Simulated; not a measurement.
# Cs2InHgBr6: one candidate structure, part 4 of 4

Where does Cs2InHgBr6 go from the start given, structure listed in a database for this formula (Fm-3m, No. 225)?

DFT PBEsol, scalar-relativistic, plane waves, PAW. Earlier steps stand in the parts before.

**7. Changed: mp_grid.grid [3, 3, 3]**

The input, input.yaml:

```yaml
crystal:
  lattice:
    - [0.0, 5.5721108159, 5.5721108159]
    - [5.5721108159, 0.0, 5.5721108159]
    - [5.5721108159, 5.5721108159, 0.0]
  atoms:
    - { symbol: Cs, position: [0.75, 0.75, 0.75] }
    - { symbol: Cs, position: [0.25, 0.25, 0.25] }
    - { symbol: In, position: [0.0, 0.0, 0.0] }
    - { symbol: Hg, position: [0.5, 0.5, 0.5] }
    - { symbol: Br, position: [0.7559164664, 0.2440835336, 0.2440835336] }
    - { symbol: Br, position: [0.2440835336, 0.2440835336, 0.7559164664] }
    - { symbol: Br, position: [0.2440835336, 0.7559164664, 0.7559164664] }
    - { symbol: Br, position: [0.2440835336, 0.7559164664, 0.2440835336] }
    - { symbol: Br, position: [0.7559164664, 0.2440835336, 0.7559164664] }
    - { symbol: Br, position: [0.7559164664, 0.7559164664, 0.2440835336] }
basis:
  ecutwfc: 420
kpoints:
  mp_grid: { grid: [3, 3, 3] }
hamiltonian:
  xc: pbesol
scf:
  occupations: { method: gaussian, width: 0.1 }
output:
  forces: true
  eigenvalues: true
  stress: true
relax:
  adjacent_minimum: "off"
  f_tol: 0.01
  max_steps: 80
  cell: { stress_tol: 0.05 }
```

Launch:

```bash
> dft run input.yaml --threads 1 --pin off --max-ram 2560MiB --backend cpu --events-out ev --progress --plain --runs-dir out
```

The program printed:

```text
Warning: RAYON_NUM_THREADS=1 ignored (pool sized by the plan → 1); use --threads N
The last accepted step is kept in <dir> (removed where the run ends without a failure and the disk answers)
Engine: dft, aarch64-unknown-linux-gnu
Pseudopotentials: kind: paw
Pseudopotential: Cs, paw, valence charge 9, recommended cutoff 420 eV (normal), Cs.paw
Pseudopotential: In, paw, valence charge 13, recommended cutoff 420 eV (normal), In.paw
Pseudopotential: Hg, paw, valence charge 20, recommended cutoff 420 eV (normal), Hg.paw
Pseudopotential: Br, paw, valence charge 7, recommended cutoff 420 eV (normal), Br.paw
Functional definition: PBEsol
  exchange = pbesol_x
  correlation = pbesol_c
Crystal: 10 atoms, lattice volume = 346.010 Å³
Basis set: ecut = 420 eV, 6735 PW (Γ), exchange–correlation on 108×108×108 points (8 copies of the dense FFT grid, shifted against one another)
Bands: 57, of which v1, the nominal top of the filled ones, is band 47 counted from 1 (46 counted from 0)
Symmetry: 48 space group operations
Space group: Fm-3m (ITA 225), of the structure as read, at distance tolerance 7.0e-5 Å
k-points: 4 of 27
Non-local potential: Cs, projectors of the file, l = 0: 3, l = 1: 2, l = 2: 2, l = 3: 2
Non-local potential: In, projectors of the file, l = 0: 2, l = 1: 2, l = 2: 2, l = 3: 2
Non-local potential: Hg, projectors of the file, l = 0: 3, l = 1: 2, l = 2: 2, l = 3: 1
Non-local potential: Br, projectors of the file, l = 0: 2, l = 1: 2, l = 2: 2
PAW form: soft (Blöchl's): semilocal exchange-correlation on the pseudo side does not see the compensation charge
PAW frozen core: Cs, regenerated for the run's functional, and the local potential with it (the file was generated under x = pbe(κ = 0.804, μ = 0.2195149727645171), c = pbe(β = 0.06672455060314922))
PAW frozen core: In, regenerated for the run's functional, and the local potential with it (the file was generated under x = pbe(κ = 0.804, μ = 0.2195149727645171), c = pbe(β = 0.06672455060314922))
PAW frozen core: Hg, regenerated for the run's functional, and the local potential with it (the file was generated under x = pbe(κ = 0.804, μ = 0.2195149727645171), c = pbe(β = 0.06672455060314922))
PAW frozen core: Br, regenerated for the run's functional, and the local potential with it (the file was generated under x = pbe(κ = 0.804, μ = 0.2195149727645171), c = pbe(β = 0.06672455060314922))
PAW one-centre angular grid: Cs, 194 points (default); XC on 64 Gauss nodes
PAW one-centre angular grid: In, 590 points (default); XC on 64 Gauss nodes
PAW one-centre angular grid: Hg, 590 points (default); XC on 64 Gauss nodes
PAW one-centre angular grid: Br, 110 points (default); XC on 64 Gauss nodes
Initial density: superposition of atomic densities (neutral atoms: chi_scale 0, normalization atom), corrected by the library's trained network
Initial wavefunctions: pseudopotential atomic-orbital guess
Functional: x = pbesol(κ = 0.804, μ = 0.12345679012345678), c = pbesol(β = 0.046)
SCF iter   1: F=—  HF=-46795.345828 eV  |F-HF|=—  |Δ(HF+E_count)|=         —  Δρ=2.51e-3  dr2=2.80e-2  ethr=1.77e-3  ⟨swp⟩=10.2  Hψ=1115  notcnv=0  defer=2
preconditioner: auto → LDOS  [insulator: Δε(μ)=0.778 eV  Ē_g=11.738 eV  σ=0.100 eV  W_gap=0.75  n_scr=58 (ndim 8)  ℏωp=18.0 eV  f_vac=0.033  D(μ)=2.00/eV (n_scr^D=8)  ε∞_Penn≈3.3  β→1.0]
SCF iter   2: F=—  HF=-46795.345312 eV  |F-HF|=—  |Δ(HF+E_count)|=   5.16e-4  Δρ=1.23e-3  dr2=6.19e-3  ethr=3.01e-5  ⟨swp⟩=2.0  Hψ=451  notcnv=0  defer=3
SCF iter   3: F=—  HF=-46795.343182 eV  |F-HF|=—  |Δ(HF+E_count)|=   2.13e-3  Δρ=6.56e-4  dr2=1.17e-3  ethr=6.66e-6  ⟨swp⟩=2.8  Hψ=403  notcnv=0  defer=3
SCF iter   4: F=—  HF=-46795.342775 eV  |F-HF|=—  |Δ(HF+E_count)|=   4.07e-4  Δρ=1.30e-4  dr2=7.88e-5  ethr=1.26e-6  ⟨swp⟩=3.0  Hψ=416  notcnv=0  defer=3
SCF iter   5: F=—  HF=-46795.342681 eV  |F-HF|=—  |Δ(HF+E_count)|=   9.39e-5  Δρ=4.20e-5  dr2=4.57e-6  ethr=8.48e-8  ⟨swp⟩=2.0  Hψ=378  notcnv=0  defer=3
SCF iter   6: F=—  HF=-46795.342680 eV  |F-HF|=—  |Δ(HF+E_count)|=   1.37e-6  Δρ=1.19e-5  dr2=4.41e-7  ethr=4.92e-9  ⟨swp⟩=2.0  Hψ=399  notcnv=0  defer=3
SCF iter   7: F=—  HF=-46795.342680 eV  |F-HF|=—  |Δ(HF+E_count)|=   3.95e-8  Δρ=4.80e-6  dr2=1.19e-7  ethr=1.08e-10  ⟨swp⟩=13.8  Hψ=1187  notcnv=0
SCF iter   8: F=-46795.342680 eV  HF=-46795.342680 eV  |F-HF|=1.11e-8  |Δ(HF+E_count)|=   3.44e-8  Δρ=1.45e-6  dr2=1.40e-8  ethr=1.08e-10  ⟨swp⟩=4.0  Hψ=763  notcnv=0
SCF 1 converged in 8 iterations: F = -46795.342680 eV  dr2 = 1.40e-8
relax step   1: F+E_penalty+E_count = -46795.34267955 eV  Δ(F+E_penalty+E_count) = +0.000e0 eV  max|allowed force component| = 3.766e-2 eV/Å  Δτ_max = 0.0000 Å  P = -0.015 GPa  Ω = 346.010 Å³  (8 SCF iters, dr2 threshold 1.00e-7 eV, accepted)
Crystal: 10 atoms, lattice volume = 345.734 Å³
Initial density: handed on by an earlier stage of this run
Initial wavefunctions: those handed on with the density
iter 1 solved again at ethr=3.80e-7 eV; its pass at ethr=3.10e-3 eV (dr2=3.54e-4 eV) is discarded
SCF iter   1: F=—  HF=-46795.343617 eV  |F-HF|=—  |Δ(HF+E_count)|=         —  Δρ=2.01e-4  dr2=3.80e-4  ethr=3.80e-7  ⟨swp⟩=3.0  Hψ=1009  notcnv=0
preconditioner: auto → LDOS  [insulator: Δε(μ)=0.791 eV  Ē_g=11.749 eV  σ=0.100 eV  W_gap=0.75  n_scr=58 (ndim 8)  ℏωp=18.0 eV  f_vac=0.030  D(μ)=2.00/eV (n_scr^D=8)  ε∞_Penn≈3.3  β→1.0]
SCF iter   2: F=—  HF=-46795.343537 eV  |F-HF|=—  |Δ(HF+E_count)|=   8.06e-5  Δρ=9.52e-5  dr2=3.88e-5  ethr=3.80e-7  ⟨swp⟩=2.0  Hψ=297  notcnv=0
SCF iter   3: F=—  HF=-46795.343477 eV  |F-HF|=—  |Δ(HF+E_count)|=   5.95e-5  Δρ=4.83e-5  dr2=2.61e-5  ethr=4.17e-8  ⟨swp⟩=2.0  Hψ=383  notcnv=0
SCF iter   4: F=—  HF=-46795.343471 eV  |F-HF|=—  |Δ(HF+E_count)|=   6.18e-6  Δρ=1.47e-5  dr2=8.63e-7  ethr=2.81e-8  ⟨swp⟩=2.0  Hψ=304  notcnv=0
SCF iter   5: F=-46795.343471 eV  HF=-46795.343471 eV  |F-HF|=3.87e-8  |Δ(HF+E_count)|=   2.73e-7  Δρ=4.69e-6  dr2=5.76e-8  ethr=9.53e-11  ⟨swp⟩=7.5  Hψ=1265  notcnv=0
SCF 2 converged in 5 iterations: F = -46795.343471 eV  dr2 = 5.76e-8
relax step   2: F+E_penalty+E_count = -46795.34347075 eV  Δ(F+E_penalty+E_count) = -7.912e-4 eV  max|allowed force component| = 9.821e-3 eV/Å  Δτ_max = 0.0052 Å  P = -0.017 GPa  Ω = 345.734 Å³  energy of the carried Pulay correction = +2.717e-5 eV  (5 SCF iters, dr2 threshold 8.86e-8 eV, accepted)
Initial wavefunctions: pseudopotential atomic-orbital guess (no wavefunctions were taken with the density)
iter 1 solved again at ethr=1.75e-6 eV; its pass at ethr=3.10e-3 eV (dr2=1.63e-3 eV) is discarded
SCF iter   1: F=—  HF=-46795.343514 eV  |F-HF|=—  |Δ(HF+E_count)|=         —  Δρ=5.05e-6  dr2=5.84e-8  ethr=1.75e-6  ⟨swp⟩=3.0  Hψ=1742  notcnv=0
eigensolver tolerance schedule: the retry pair's looser diagonalisation over-reported the residual by 27819.05 of it (diagonalisation noise at an unbounded share of the residual, at the tolerance the schedule requests for it); recorded, not acted on — ethr = c·dr2/N_el stays at c = 1.0e-1
preconditioner: auto → LDOS  [insulator: Δε(μ)=0.789 eV  Ē_g=11.750 eV  σ=0.100 eV  W_gap=0.75  n_scr=58 (ndim 8)  ℏωp=18.0 eV  f_vac=0.030  D(μ)=2.00/eV (n_scr^D=8)  ε∞_Penn≈3.3  β→1.0]
SCF iter   2: F=—  HF=-46795.343451 eV  |F-HF|=—  |Δ(HF+E_count)|=   6.28e-5  Δρ=4.75e-6  dr2=6.06e-8  ethr=6.28e-11  ⟨swp⟩=4.0  Hψ=722  notcnv=0
SCF iter   3: F=—  HF=-46795.343451 eV  |F-HF|=—  |Δ(HF+E_count)|=   2.33e-8  Δρ=1.42e-6  dr2=5.06e-9  ethr=6.28e-11  ⟨swp⟩=2.2  Hψ=392  notcnv=0
SCF iter   4: F=—  HF=-46795.343451 eV  |F-HF|=—  |Δ(HF+E_count)|=  7.06e-10  Δρ=4.89e-7  dr2=1.12e-9  ethr=5.44e-12  ⟨swp⟩=2.0  Hψ=384  notcnv=0
SCF iter   5: F=—  HF=-46795.343451 eV  |F-HF|=—  |Δ(HF+E_count)|=  3.78e-10  Δρ=2.18e-7  dr2=1.49e-10  ethr=1.20e-12  ⟨swp⟩=2.0  Hψ=411  notcnv=0
SCF iter   6: F=-46795.343451 eV  HF=-46795.343451 eV  |F-HF|=7.28e-12  |Δ(HF+E_count)|=  2.91e-11  Δρ=1.15e-7  dr2=2.21e-11  ethr=1.00e-12  ⟨swp⟩=11.8  Hψ=973  notcnv=0
SCF 3 converged in 6 iterations: F = -46795.343451 eV  dr2 = 2.21e-11
relax step   3: F+E_penalty+E_count = -46795.34345090 eV  Δ(F+E_penalty+E_count) = +1.984e-5 eV  max|allowed force component| = 9.810e-3 eV/Å  Δτ_max = 0.0000 Å  P = -0.017 GPa  Ω = 345.734 Å³  stress off target by 1.68e-2 GPa  SCF on the basis re-selected at this cell (its energy is not comparable with the rows above)  (6 SCF iters)
basis re-selected at this cell: Δ(F+E_penalty+E_count) = +1.984e-5 eV, ΔP = -0.000 GPa vs the last step (what re-selecting the basis moved, of the pressure what is left beyond the Pulay correction that the steps carried, after the strain that the cell walked since its last selection, with what the two solves' SCF thresholds leave and, on support functions, any second-order correction that the steps lacked; it is no measure of the basis error at this ecutwfc). This SCF's stress stands 1.68e-2 GPa from its target on what of the cell is left free (relax.cell.stress_tol is 5.00e-2 GPa) and its largest allowed force component is 9.81e-3 eV/Å (relax.f_tol is 1.00e-2 eV/Å): within both
SCF converged after 6 iterations
Free energy (F): -46795.343451 eV
Harris-Foulkes:  -46795.343451 eV  (|F-HF|=7.28e-12)
Internal energy: -46795.333464 eV  (E = F + TS)
E sigma→0 (E₀):  -46795.338458 eV
Entropy (-TS):   -0.009987 eV (-0.999 meV/atom)
Fermi energy:    4.902347 eV
--- Per-component energies (eV) ---
  E_band       = -830.495663
  E_kinetic    = 1931.212903
  E_local      = -7804.808887  (includes V_loc(G=0)·N_el)
  E_nonlocal   = 933.705942
  E_hartree    = 3104.029033
  E_xc         = -2345.775445
  E_vxc        = -1235.488656  (∫ρ·V_xc dr)
  E_paw        = -37071.395635  (= ΣΔE_a)
  E_vpaw       = -863.176245  (= ΣTr[D̂ρ^β])
  E_aug_tail   = 0.000984  (compensation charges beyond the density's cutoff)
  E_ewald      = -5543.708855
  E_core_change = 1.406496  (= ΣΔE_core)
  E_smearing   = -0.009987  (= −TS)
  E_closure    = -0.000000  (closes the sum)
  Σ components = -46795.343451   (vs F -46795.343451, Δ=0.00e0)
--- Forces (eV/Å), atoms counted from 1 ---
  atom   1  Cs    -0.00000000    -0.00000000    -0.00000000
  atom   2  Cs     0.00000000     0.00000000     0.00000000
  atom   3  In     0.00000000    -0.00000000    -0.00000000
  atom   4  Hg     0.00000000    -0.00000000     0.00000000
  atom   5  Br     0.00980993     0.00000000     0.00000000
  atom   6  Br    -0.00000000     0.00000000     0.00980993
  atom   7  Br    -0.00980993    -0.00000000    -0.00000000
  atom   8  Br    -0.00000000     0.00980993    -0.00000000
  atom   9  Br    -0.00000000    -0.00980993     0.00000000
  atom  10  Br     0.00000000     0.00000000    -0.00980993
  max |Σ_I F_I| component: 1.02e-17 eV/Å
--- Stress (GPa, compression-positive) ---
       -0.016829       0.000000      -0.000000
        0.000000      -0.016829      -0.000000
        0.000000      -0.000000      -0.016829
  P = ⅓ Tr σ = -0.0168 GPa (-0.168 kbar)
--- Band table (eV) ---
  k-point 0: bands = ["-109.5421", "-57.9601", "-57.9601", "-57.9601", "-16.2996", "-16.2919", "-10.3555", "-10.3555", "-10.2938", "-9.8438", "-9.8438", "-9.8438", "-9.6471", "-9.6471", "-9.6471", "-9.0502", "-9.0502", "-3.2079", "-3.2079", "-3.2079", "-3.1266", "-3.1266", "-3.1266", "-2.3623", "-1.7663", "-1.7663", "-1.4915", "-1.4915", "-1.4915", "0.4155", "0.4155", "0.4155", "1.8456", "1.8456", "1.8456", "2.3440", "2.5542", "2.5542", "2.5542", "2.8172", "2.8172", "2.8172", "3.2066", "3.2066", "3.2066", "3.2589", "3.2589", "7.9548", "7.9548", "7.9548", "8.0646", "8.6869", "8.8145", "8.8145", "9.5272", "9.8109", "9.8109"]
  k-point 1: bands = ["-109.5421", "-57.9601", "-57.9601", "-57.9601", "-16.2973", "-16.2935", "-10.3643", "-10.3643", "-10.2076", "-9.9595", "-9.8258", "-9.8258", "-9.6470", "-9.6470", "-9.6470", "-9.0627", "-9.0627", "-3.1684", "-3.1684", "-3.1270", "-3.1270", "-3.1195", "-3.0825", "-1.9039", "-1.8565", "-1.8565", "-1.5056", "-1.4938", "-1.4938", "-0.5642", "0.9919", "0.9919", "1.6862", "1.8857", "1.8857", "1.9410", "2.3204", "2.3204", "2.3975", "2.3975", "2.6961", "2.8825", "2.8825", "3.0327", "3.0786", "3.0786", "4.1956", "6.3679", "8.8782", "9.1826", "9.1826", "9.3551", "9.4056", "9.4056", "10.1991", "10.4114", "10.4114"]
  k-point 2: bands = ["-109.5421", "-57.9601", "-57.9601", "-57.9601", "-16.2972", "-16.2934", "-10.4153", "-10.3542", "-10.1776", "-9.8680", "-9.8507", "-9.8507", "-9.6470", "-9.6470", "-9.6470", "-9.1244", "-9.0486", "-3.1548", "-3.1548", "-3.1066", "-3.1042", "-3.1042", "-3.0958", "-2.2908", "-1.7670", "-1.5084", "-1.4950", "-1.4950", "-1.3983", "0.1902", "0.4891", "0.4891", "1.4864", "1.5956", "1.9681", "1.9915", "1.9915", "2.4020", "2.4742", "2.4742", "2.6603", "2.6603", "2.7377", "2.7377", "3.1929", "3.2523", "4.8547", "7.3647", "8.6672", "8.6672", "9.1784", "9.6321", "9.7195", "9.8319", "10.1296", "10.4531", "10.7473"]
  k-point 3: bands = ["-109.5421", "-57.9601", "-57.9601", "-57.9601", "-16.2952", "-16.2952", "-10.4088", "-10.3638", "-10.1396", "-9.9309", "-9.8502", "-9.8292", "-9.6470", "-9.6470", "-9.6470", "-9.1170", "-9.0618", "-3.1329", "-3.1244", "-3.1129", "-3.1058", "-3.0889", "-3.0841", "-2.2134", "-1.8575", "-1.5069", "-1.5032", "-1.4953", "-0.9771", "-0.7245", "0.6273", "1.1022", "1.6020", "1.6378", "1.6998", "1.9780", "2.0141", "2.2380", "2.4152", "2.4484", "2.5412", "2.6963", "2.7008", "2.8306", "2.8439", "3.0927", "5.6436", "6.2235", "9.2920", "9.8214", "9.9069", "9.9246", "10.0296", "10.1774", "10.3701", "10.4697", "10.5662"]
--- Relaxed structure (2 steps of the walk, 2 accepted, 1 SCFs on fresh bases) ---
  F+E_penalty+E_count = -46795.34345090 eV   max|allowed force component| = 9.810e-3 eV/Å   (the final SCF, on the basis selected at the relaxed cell)
  cell:  # Å, volume = 345.7337 Å³
    - [5.095372032895589e-35, 5.570624800439053, 5.570624800439053]
    - [5.570624800439053, 3.1846075205597433e-35, 5.570624800439053]
    - [5.570624800439053, 5.570624800439053, 3.1846075205597433e-35]
  atoms:
    - { symbol: Cs, position: [0.75, 0.75, 0.75] }
    - { symbol: Cs, position: [0.25, 0.25, 0.25] }
    - { symbol: In, position: [-1.0532429383367696e-34, 1.556612505827045e-20, 9.930576275746685e-35] }
    - { symbol: Hg, position: [0.5, 0.5, 0.5] }
    - { symbol: Br, position: [0.7554524801559761, 0.24454751984402384, 0.2445475198440239] }
    - { symbol: Br, position: [0.24454751984402384, 0.24454751984402384, 0.7554524801559761] }
    - { symbol: Br, position: [0.2445475198440238, 0.7554524801559762, 0.7554524801559763] }
    - { symbol: Br, position: [0.24454751984402384, 0.7554524801559761, 0.2445475198440239] }
    - { symbol: Br, position: [0.7554524801559762, 0.2445475198440238, 0.7554524801559763] }
    - { symbol: Br, position: [0.7554524801559762, 0.7554524801559762, 0.2445475198440238] }
```

Run time: 24 s. Hardware: 1 thread of Arm Neoverse V1, shared host; peak memory 0.59 GiB.

| run | ending | energy change | pressure (GPa) | gap (eV) | force (eV/Å) | cycles | time |
| --- | --- | --- | --- | --- | --- | --- | --- |
| step 6 | converged | 0 | 0.0 | 0.00 | 0.01 | - | 58 s |
| variant | converged | -5.1 meV/atom | 0.0 | 0.00 | 0.01 | - | 24 s |

Changing the k-point mesh moves the energy by -5.1 meV/atom, and the final volume goes from 346.01 to 345.73 Å³. The energy is not variational in the mesh, so the sign tells nothing. Cost: 24 s against 58 s. The variant is not converged in its settings.

**8. Results**

What follows sums up all 4 parts. Changes of volume or cell count from the first structure of part 1.

Formation energies count from the elements, computed with the same settings in runs not shown here.

```
                          quantity                                                                         value
               cell (conventional)  a = 11.144 Å, b = 11.144 Å, c = 11.144 Å, α = 90.00°, β = 90.00°, γ = 90.00°
                       space group                                                               Fm-3m (No. 225)
                            volume                                                                 34.60 Å³/atom
                   gap on the mesh                                                                  none (metal)
formation energy from the elements                                                                -1.144 eV/atom
```

In words: The space group stayed Fm-3m, and from the first guess the volume went from 37.43 to 34.60 Å³/atom. With -1.14 eV/atom it lies under the elements, which doesn't yet make it stable against other compounds of them. Spin-orbit coupling is left out for Hg. The final runs have no spin polarisation, so a magnetic state may lie lower.
